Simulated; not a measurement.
# TeI: one candidate structure

Aim: relax TeI from this start, structure listed in a database for this formula (P-1, No. 2), and see where it ends.

Computed with an electronic-structure code (DFT PBE, scalar-relativistic, plane waves, PAW, unless a step's input says otherwise).

**1. Starting point**

The structure is triclinic, space group P-1 (No. 2). The conventional cell has a = 4.241 Å, b = 8.267 Å, c = 9.968 Å, α = 87.03°, β = 77.75°, γ = 75.20°. Around Te (site symmetry 1) lie 3 Te at 2.95 to 3.33 Å and 2 I at 3.12 Å. Around Te (site symmetry 1) lie 1 I at 2.78 Å and 2 Te at 2.95 Å. Around I (site symmetry 1) lie 2 Te at 3.12 Å. I (site symmetry 1) has 1 Te at 2.78 Å as nearest neighbours.

Structure file:

```xyz
8
Lattice="4.2413 0.0000 0.0000 2.1119 7.9924 0.0000 2.1155 -0.0247 9.7407" Properties=species:S:1:pos:R:3 pbc="T T T"
Te    4.2264    4.5933    8.0004
Te    6.3490    2.5589    8.2420
Te    2.1197    5.4088    1.4986
Te    4.2424    3.3744    1.7402
I     2.1258    1.0918    1.8775
I     6.3580    6.1382    4.1826
I     2.1108    1.8295    5.5581
I     6.3429    6.8759    7.8632
```

**2. Quick check of gap, pressure and forces**

Input file input.yaml:

```yaml
crystal:
  lattice:
    - [4.2413114169, 0.0, 0.0]
    - [2.1119450769, 7.9924347921, 0.0]
    - [2.115510007, -0.0247399944, 9.7406840392]
  atoms:
    - { symbol: Te, position: [0.29935798, 0.57725306, 0.82134292] }
    - { symbol: Te, position: [0.91417445, 0.3227874, 0.84614574] }
    - { symbol: Te, position: [0.08582555, 0.6772126, 0.15385426] }
    - { symbol: Te, position: [0.70064202, 0.42274694, 0.17865708] }
    - { symbol: I, position: [0.33675902, 0.13719773, 0.19274983] }
    - { symbol: I, position: [0.9017919, 0.76933435, 0.42939555] }
    - { symbol: I, position: [0.0982081, 0.23066565, 0.57060445] }
    - { symbol: I, position: [0.66324098, 0.86280227, 0.80725017] }
basis:
  ecutwfc: 420
kpoints:
  mp_grid: { grid: [4, 2, 2] }
hamiltonian:
  xc: pbe
scf:
  occupations: { method: gaussian, width: 0.1 }
  lower_state_search: "off"
output:
  forces: true
  stress: true
  eigenvalues: true
```

Started as:

```bash
dft run input.yaml --threads 4 --pin off --max-ram 10240MiB --backend cpu --events-out ev --progress --plain --runs-dir out
```

The log of the run, cut to the lines that bear on the results:

```text
Warning: RAYON_NUM_THREADS=4 ignored (pool sized by the plan → 4); use --threads N
[...]
Pseudopotentials: kind: paw
Pseudopotential: Te, paw, valence charge 16, recommended cutoff 420 eV (normal), Te.paw
Pseudopotential: I, paw, valence charge 17, recommended cutoff 420 eV (normal), I.paw
Functional definition: PBE
[...]
Crystal: 8 atoms, lattice volume = 330.194 Å³
Basis set: ecut = 420 eV, 6427 PW (Γ), exchange–correlation on 60×120×144 points (8 copies of the dense FFT grid, shifted against one another)
Bands: 80, of which v1, the nominal top of the filled ones, is band 66 counted from 1 (65 counted from 0)
Symmetry: 2 space group operations
Space group: P-1 (ITA 2), of the structure as read, at distance tolerance 6.9e-5 Å
k-points: 12 of 16
[...]
SCF iter   1: F=—  HF=-57972.085539 eV  |F-HF|=—  |Δ(HF+E_count)|=         —  Δρ=2.18e-3  dr2=4.47e-2  ethr=1.77e-3  ⟨swp⟩=9.2  Hψ=4242  notcnv=0  defer=33
[...]
SCF iter   8: F=-57972.079192 eV  HF=-57972.079192 eV  |F-HF|=1.42e-8  |Δ(HF+E_count)|=   4.04e-8  Δρ=1.84e-6  dr2=1.75e-8  ethr=7.58e-11  ⟨swp⟩=12.5  Hψ=4204  notcnv=0
[...]
SCF converged after 8 iterations
Free energy (F): -57972.079192 eV
[...]
E sigma→0 (E₀):  -57972.079192 eV
Fermi energy:    5.845460 eV
[...]
--- Forces (eV/Å), atoms counted from 1 ---
  atom   1  Te     0.01069388     0.06320310     0.06685487
  atom   2  Te    -0.00956050     0.04565828     0.15514602
  atom   3  Te     0.00956050    -0.04565828    -0.15514602
  atom   4  Te    -0.01069388    -0.06320310    -0.06685487
  atom   5  I     -0.00407623     0.02449059     0.03755662
  atom   6  I     -0.00510604     0.05472071     0.11851534
  atom   7  I      0.00510604    -0.05472071    -0.11851534
  atom   8  I      0.00407623    -0.02449059    -0.03755662
[...]
--- Stress (GPa, compression-positive) ---
        0.627698      -0.032769      -0.013097
       -0.032769       0.790478       0.008181
       -0.013097       0.008181       0.480639
  P = ⅓ Tr σ = 0.6329 GPa (6.329 kbar)
--- Band table (eV; the first three rows and the last of 12) ---
[...]
```

Wall time 5.2 s (4 threads of Intel Xeon Platinum 8375C at 2.90GHz (Ice Lake), shared host); peak memory 1 GiB.

Read-out: pressure 0.6 GPa, largest force 0.16 eV/Å, gap on this mesh 0.78 eV. The gap decides the next run's mesh: 8×4×4 points and a smearing of 0.02 eV.

**3. The relaxation**

input.yaml, as its differences from that of step 2:

```diff
@@ -17,3 +17,3 @@
 kpoints:
-  mp_grid: { grid: [4, 2, 2] }
+  mp_grid: { grid: [8, 4, 4] }
 hamiltonian:
@@ -21,4 +21,3 @@
 scf:
-  occupations: { method: gaussian, width: 0.1 }
-  lower_state_search: "off"
+  occupations: { method: gaussian, width: 0.02 }
 output:
@@ -27 +26,6 @@
   eigenvalues: true
+relax:
+  adjacent_minimum: "off"
+  f_tol: 0.01
+  max_steps: 80
+  cell: { stress_tol: 0.05 }
```

Started as:

```bash
dft run input.yaml --threads 4 --pin off --max-ram 10240MiB --backend cpu --events-out ev --progress --plain --runs-dir out
```

The log of the run:

```text
Warning: RAYON_NUM_THREADS=4 ignored (pool sized by the plan → 4); use --threads N
Engine: dft, x86_64-unknown-linux-gnu
[... 4 set-up lines as earlier in the session ...]
  parameter kappa = 0.804
  parameter beta = 0.06672455060314922
  exchange = pbe_x(kappa = kappa, mu = beta*pi^2/3)
  correlation = pbe_c(beta = beta)
Crystal: 8 atoms, lattice volume = 330.194 Å³
Basis set: ecut = 420 eV, 6427 PW (Γ), exchange–correlation on 60×120×144 points (8 copies of the dense FFT grid, shifted against one another)
Bands: 80, of which v1, the nominal top of the filled ones, is band 66 counted from 1 (65 counted from 0)
[... 2 set-up lines as earlier in the session ...]
k-points: 68 of 128
Non-local potential: Te, projectors of the file, l = 0: 2, l = 1: 2, l = 2: 2, l = 3: 2
Non-local potential: I, projectors of the file, l = 0: 2, l = 1: 2, l = 2: 2, l = 3: 2
PAW form: soft (Blöchl's): semilocal exchange-correlation on the pseudo side does not see the compensation charge
PAW one-centre angular grid: Te, 590 points (default); XC on 64 Gauss nodes
PAW one-centre angular grid: I, 590 points (default); XC on 64 Gauss nodes
Initial density: superposition of atomic densities (neutral atoms: chi_scale 0, normalization atom), corrected by the library's trained network
Initial wavefunctions: pseudopotential atomic-orbital guess
Functional: x = pbe(κ = 0.804, μ = 0.2195149727645171), c = pbe(β = 0.06672455060314922)
SCF iter   1: F=—  HF=-57972.123688 eV  |F-HF|=—  |Δ(HF+E_count)|=         —  Δρ=2.13e-3  dr2=4.18e-2  ethr=1.77e-3  ⟨swp⟩=9.2  Hψ=24557  notcnv=0  defer=32
preconditioner: auto → Resta (q_TF=auto, 2.342 Å⁻¹)  ε∞=3.5  [insulator: Δε(μ)=0.771 eV  Ē_g=9.379 eV  σ=0.020 eV  W_gap=1.00  n_scr=70 (ndim 8)  ℏωp=14.7 eV  f_vac=0.115  D(μ)=0.00/eV (n_scr^D=0)  ε∞_Penn≈3.5]
SCF iter   2: F=—  HF=-57972.117133 eV  |F-HF|=—  |Δ(HF+E_count)|=   6.55e-3  Δρ=9.78e-4  dr2=5.01e-3  ethr=3.16e-5  ⟨swp⟩=4.0  Hψ=12731  notcnv=0  defer=544
SCF iter   3: F=—  HF=-57972.116849 eV  |F-HF|=—  |Δ(HF+E_count)|=   2.84e-4  Δρ=4.80e-4  dr2=9.73e-4  ethr=3.79e-6  ⟨swp⟩=2.1  Hψ=6467  notcnv=0  defer=544
SCF iter   4: F=—  HF=-57972.117152 eV  |F-HF|=—  |Δ(HF+E_count)|=   3.03e-4  Δρ=1.29e-4  dr2=8.02e-5  ethr=7.37e-7  ⟨swp⟩=2.0  Hψ=6644  notcnv=0  defer=544
SCF iter   5: F=—  HF=-57972.117327 eV  |F-HF|=—  |Δ(HF+E_count)|=   1.75e-4  Δρ=4.91e-5  dr2=1.34e-5  ethr=6.08e-8  ⟨swp⟩=2.4  Hψ=8426  notcnv=0  defer=544
SCF iter   6: F=—  HF=-57972.117344 eV  |F-HF|=—  |Δ(HF+E_count)|=   1.69e-5  Δρ=1.50e-5  dr2=1.49e-6  ethr=1.02e-8  ⟨swp⟩=2.0  Hψ=6424  notcnv=0  defer=544
SCF iter   7: F=—  HF=-57972.117346 eV  |F-HF|=—  |Δ(HF+E_count)|=   2.05e-6  Δρ=5.63e-6  dr2=2.50e-7  ethr=1.13e-9  ⟨swp⟩=2.0  Hψ=7487  notcnv=0  defer=544
SCF iter   8: F=-57972.117346 eV  HF=-57972.117346 eV  |F-HF|=1.85e-8  |Δ(HF+E_count)|=   6.44e-8  Δρ=1.91e-6  dr2=2.16e-8  ethr=7.58e-11  ⟨swp⟩=14.5  Hψ=28045  notcnv=0
SCF 1 converged in 8 iterations: F = -57972.117346 eV  dr2 = 2.16e-8
relax step   1: F+E_penalty+E_count = -57972.11734617 eV  Δ(F+E_penalty+E_count) = +0.000e0 eV  max|allowed force component| = 1.392e-1 eV/Å  Δτ_max = 0.0000 Å  P = +0.600 GPa  Ω = 330.194 Å³  (8 SCF iters, dr2 threshold 1.00e-7 eV, accepted)
[... from here on, the SCF cycles and remarks between the steps are left out ...]
relax step   2: F+E_penalty+E_count = -57972.14957121 eV  Δ(F+E_penalty+E_count) = -3.223e-2 eV  max|allowed force component| = 3.872e-2 eV/Å  Δτ_max = 0.0763 Å  P = +0.064 GPa  Ω = 346.848 Å³  energy of the carried Pulay correction = -1.883e-3 eV  (7 SCF iters, dr2 threshold 8.00e-7 eV, accepted)
relax step   3: F+E_penalty+E_count = -57972.15949417 eV  Δ(F+E_penalty+E_count) = -9.923e-3 eV  max|allowed force component| = 5.747e-2 eV/Å  Δτ_max = 0.0499 Å  P = -0.033 GPa  Ω = 352.438 Å³  energy of the carried Pulay correction = -2.494e-3 eV  (7 SCF iters, dr2 threshold 1.80e-7 eV, accepted)
relax step   4: F+E_penalty+E_count = -57972.17075840 eV  Δ(F+E_penalty+E_count) = -1.126e-2 eV  max|allowed force component| = 3.854e-2 eV/Å  Δτ_max = 0.1157 Å  P = +0.025 GPa  Ω = 363.458 Å³  energy of the carried Pulay correction = -3.671e-3 eV  (8 SCF iters, dr2 threshold 2.06e-7 eV, accepted)
relax step   5: F+E_penalty+E_count = -57972.17203521 eV  Δ(F+E_penalty+E_count) = -1.277e-3 eV  max|allowed force component| = 1.500e-2 eV/Å  Δτ_max = 0.0476 Å  P = +0.031 GPa  Ω = 368.626 Å³  energy of the carried Pulay correction = -4.210e-3 eV  (7 SCF iters, dr2 threshold 9.28e-8 eV, accepted)
relax step   6: F+E_penalty+E_count = -57972.17234984 eV  Δ(F+E_penalty+E_count) = -3.146e-4 eV  max|allowed force component| = 8.191e-3 eV/Å  Δτ_max = 0.0108 Å  P = +0.005 GPa  Ω = 369.881 Å³  energy of the carried Pulay correction = -4.339e-3 eV  (7 SCF iters, dr2 threshold 1.62e-8 eV, accepted)
relax step   7: F+E_penalty+E_count = -57972.17241927 eV  Δ(F+E_penalty+E_count) = -6.943e-5 eV  max|allowed force component| = 3.487e-3 eV/Å  Δτ_max = 0.0058 Å  P = +0.000 GPa  Ω = 370.281 Å³  energy of the carried Pulay correction = -4.381e-3 eV  (9 SCF iters, accepted)
relax step   8: F+E_penalty+E_count = -57972.17257839 eV  Δ(F+E_penalty+E_count) = -1.591e-4 eV  max|allowed force component| = 8.235e-3 eV/Å  Δτ_max = 0.0234 Å  P = -0.013 GPa  Ω = 371.602 Å³  energy of the carried Pulay correction = -4.516e-3 eV  (10 SCF iters, accepted)
relax step   9: F+E_penalty+E_count = -57972.17273404 eV  Δ(F+E_penalty+E_count) = -1.557e-4 eV  max|allowed force component| = 1.287e-2 eV/Å  Δτ_max = 0.0235 Å  P = -0.022 GPa  Ω = 372.371 Å³  energy of the carried Pulay correction = -4.595e-3 eV  (10 SCF iters, accepted)
relax step  10: F+E_penalty+E_count = -57972.17295308 eV  Δ(F+E_penalty+E_count) = -2.190e-4 eV  max|allowed force component| = 1.219e-2 eV/Å  Δτ_max = 0.0345 Å  P = -0.018 GPa  Ω = 373.021 Å³  energy of the carried Pulay correction = -4.662e-3 eV  (8 SCF iters, dr2 threshold 1.03e-8 eV, accepted)
relax step  11: F+E_penalty+E_count = -57972.17308779 eV  Δ(F+E_penalty+E_count) = -1.347e-4 eV  max|allowed force component| = 7.921e-3 eV/Å  Δτ_max = 0.0216 Å  P = -0.007 GPa  Ω = 373.045 Å³  energy of the carried Pulay correction = -4.664e-3 eV  (8 SCF iters, dr2 threshold 9.29e-9 eV, accepted)
relax step  12: F+E_penalty+E_count = -57972.17783029 eV  Δ(F+E_penalty+E_count) = -4.742e-3 eV  max|allowed force component| = 7.671e-3 eV/Å  Δτ_max = 0.0000 Å  P = +0.001 GPa  Ω = 373.045 Å³  stress off target by 1.88e-2 GPa  SCF on the basis re-selected at this cell (its energy is not comparable with the rows above)  (10 SCF iters)
basis re-selected at this cell: Δ(F+E_penalty+E_count) = -4.742e-3 eV, ΔP = +0.007 GPa vs the last step (what re-selecting the basis moved, of the pressure what is left beyond the Pulay correction that the steps carried, after the strain that the cell walked since its last selection, with what the two solves' SCF thresholds leave and, on support functions, any second-order correction that the steps lacked; it is no measure of the basis error at this ecutwfc). The dense FFT grid was sized anew with the basis: this SCF ran on 30×64×72 points, the steps before it on 30×60×72, so part of this shift can come from that change (see relax.cell in the input reference). This SCF's stress stands 1.88e-2 GPa from its target on what of the cell is left free (relax.cell.stress_tol is 5.00e-2 GPa) and its largest allowed force component is 7.67e-3 eV/Å (relax.f_tol is 1.00e-2 eV/Å): within both
SCF converged after 10 iterations
Free energy (F): -57972.177830 eV
Harris-Foulkes:  -57972.177830 eV  (|F-HF|=2.18e-11)
Internal energy: -57972.177830 eV  (E = F + TS)
E sigma→0 (E₀):  -57972.177830 eV
Fermi energy:    4.528869 eV
--- Per-component energies (eV) ---
  E_band       = -2954.090291
  E_kinetic    = 1470.376558
  E_local      = -16739.957608  (includes V_loc(G=0)·N_el)
  E_nonlocal   = -1607.686471
  E_hartree    = 9012.498972
  E_xc         = -1005.179149
  E_vxc        = -924.562577  (∫ρ·V_xc dr)
  E_paw        = -37909.145222  (= ΣΔE_a)
  E_vpaw       = -3177.257087  (= ΣTr[D̂ρ^β])
  E_aug_tail   = -0.000799  (compensation charges beyond the density's cutoff)
  E_ewald      = -11193.084111
  E_smearing   = -0.000000  (= −TS)
  E_closure    = 0.000000  (closes the sum)
  Σ components = -57972.177830   (vs F -57972.177830, Δ=0.00e0)
--- Forces (eV/Å), atoms counted from 1 ---
  atom   1  Te    -0.00157691     0.00536831     0.00345869
  atom   2  Te     0.00097694     0.00084786     0.00767102
  atom   3  Te    -0.00097694    -0.00084786    -0.00767102
  atom   4  Te     0.00157691    -0.00536831    -0.00345869
  atom   5  I     -0.00083519     0.00180259    -0.00136776
  atom   6  I      0.00030149     0.00111061     0.00341344
  atom   7  I     -0.00030149    -0.00111061    -0.00341344
  atom   8  I      0.00083519    -0.00180259     0.00136776
  max |Σ_I F_I| component: 8.67e-19 eV/Å
--- Stress (GPa, compression-positive) ---
       -0.005653       0.000044       0.000517
        0.000044       0.015201       0.009683
        0.000517       0.009683      -0.007681
  P = ⅓ Tr σ = 0.0006 GPa (0.006 kbar)
--- Band table (eV; the first three rows and the last of 68) ---
  k-point 0: bands = ["-40.2494", "-40.2494", "-40.2492", "-40.2492", "-40.1431", "-40.1431", "-40.1305", "-40.1305", "-40.1000", "-40.1000", "-40.0337", "-40.0337", "-39.9493", "-39.9493", "-39.9488", "-39.9488", "-39.7098", "-39.7098", "-39.7096", "-39.7096", "-33.0417", "-33.0398", "-33.0284", "-33.0284", "-33.0149", "-33.0149", "-33.0047", "-33.0036", "-32.9847", "-32.9842", "-32.8775", "-32.8773", "-32.8648", "-32.8645", "-32.7672", "-32.7671", "-32.7626", "-32.7624", "-32.6824", "-32.6800", "-8.9613", "-8.4659", "-8.0138", "-7.8108", "-7.1702", "-6.7744", "-5.3905", "-4.7789", "-0.1174", "0.7650", "0.9308", "1.0369", "1.4395", "1.6081", "1.9342", "1.9902", "2.2982", "2.3047", "2.7864", "2.9079", "3.2101", "3.6681", "3.8087", "4.0035", "4.0087", "4.0173", "5.2137", "5.4701", "5.6840", "5.9721", "5.9985", "6.8401", "8.8355", "9.1146", "9.6161", "10.2225", "10.4555", "10.7117", "11.0560", "11.1353"]
[... 3 lines left out ...]
--- Relaxed structure (11 steps of the walk, 11 accepted, 1 SCFs on fresh bases) ---
  F+E_penalty+E_count = -57972.17783029 eV   max|allowed force component| = 7.671e-3 eV/Å   (the final SCF, on the basis selected at the relaxed cell)
  cell:  # Å, volume = 373.0451 Å³
    - [4.276485959826963, 0.0024326838807799717, 0.0009594980698392904]
    - [2.13404431952582, 8.720802725681992, 0.12602136757570417]
    - [2.1352440166671696, 0.12722727979075968, 10.006399896479993]
  atoms:
    - { symbol: Te, position: [0.303696359992824, 0.5694333146111867, 0.8234413574031259] }
    - { symbol: Te, position: [0.9011350145527492, 0.33564101966909765, 0.8620540201962735] }
    - { symbol: Te, position: [0.09886498544725064, 0.6643589803309022, 0.13794597980372658] }
    - { symbol: Te, position: [0.6963036400071762, 0.430566685388813, 0.17655864259687423] }
    - { symbol: I, position: [0.30918208605647024, 0.17288721958005976, 0.20920859090413746] }
    - { symbol: I, position: [0.9171470520260975, 0.7623970504432322, 0.4028840891003582] }
    - { symbol: I, position: [0.0828529479739023, 0.23760294955676792, 0.5971159108996417] }
    - { symbol: I, position: [0.6908179139435292, 0.82711278041994, 0.7907914090958627] }
```

Wall time 5.3 min (4 threads of Intel Xeon Platinum 8375C at 2.90GHz (Ice Lake), shared host); peak memory 1.9 GiB.

The steps of the relaxation:

```
step  E - E(step 1) (eV/cell)  largest force component (eV/Å)  pressure (GPa)  volume (Å³)
   1                   0.0000                          0.1392            0.60       330.19
   2                  -0.0322                          0.0387            0.06       346.85
   3                  -0.0421                          0.0575           -0.03       352.44
   4                  -0.0534                          0.0385            0.02       363.46
   5                  -0.0547                          0.0150            0.03       368.63
   6                  -0.0550                          0.0082            0.01       369.88
   7                  -0.0551                          0.0035            0.00       370.28
   8                  -0.0552                          0.0082           -0.01       371.60
   9                  -0.0554                          0.0129           -0.02       372.37
  10                  -0.0556                          0.0122           -0.02       373.02
  11                  -0.0557                          0.0079           -0.01       373.05
  12                  -0.0605                          0.0077            0.00       373.05
```

Step 1 is the start. Step 12 repeats the geometry before it on a plane-wave basis chosen anew for that cell, so its energy need not be comparable with the rows above.

|  | before | after | change |
| --- | --- | --- | --- |
| a (Å) | 4.241 | 4.276 | +0.8 % |
| b (Å) | 8.267 | 8.979 | +8.6 % |
| c (Å) | 9.968 | 10.232 | +2.7 % |
| α (°) | 87.03 | 85.68 | -1.6 % |
| β (°) | 77.75 | 77.94 | +0.3 % |
| γ (°) | 75.20 | 76.22 | +1.4 % |
| volume (Å³/atom) | 41.27 | 46.63 | +13.0 % |
| shortest distance (Å) | 2.781 | 2.807 | +0.9 % |
| space group (0.01 Å) | P-1 | C2/m | changed |

The end holds layers, chains or molecules that no bond joins, and this functional has no dispersion term, so the space between them comes out too large.

Forces and stress were held to the start's 2 operations: a distortion of lower symmetry was not tested.

(Continued in part 2 of 2.)
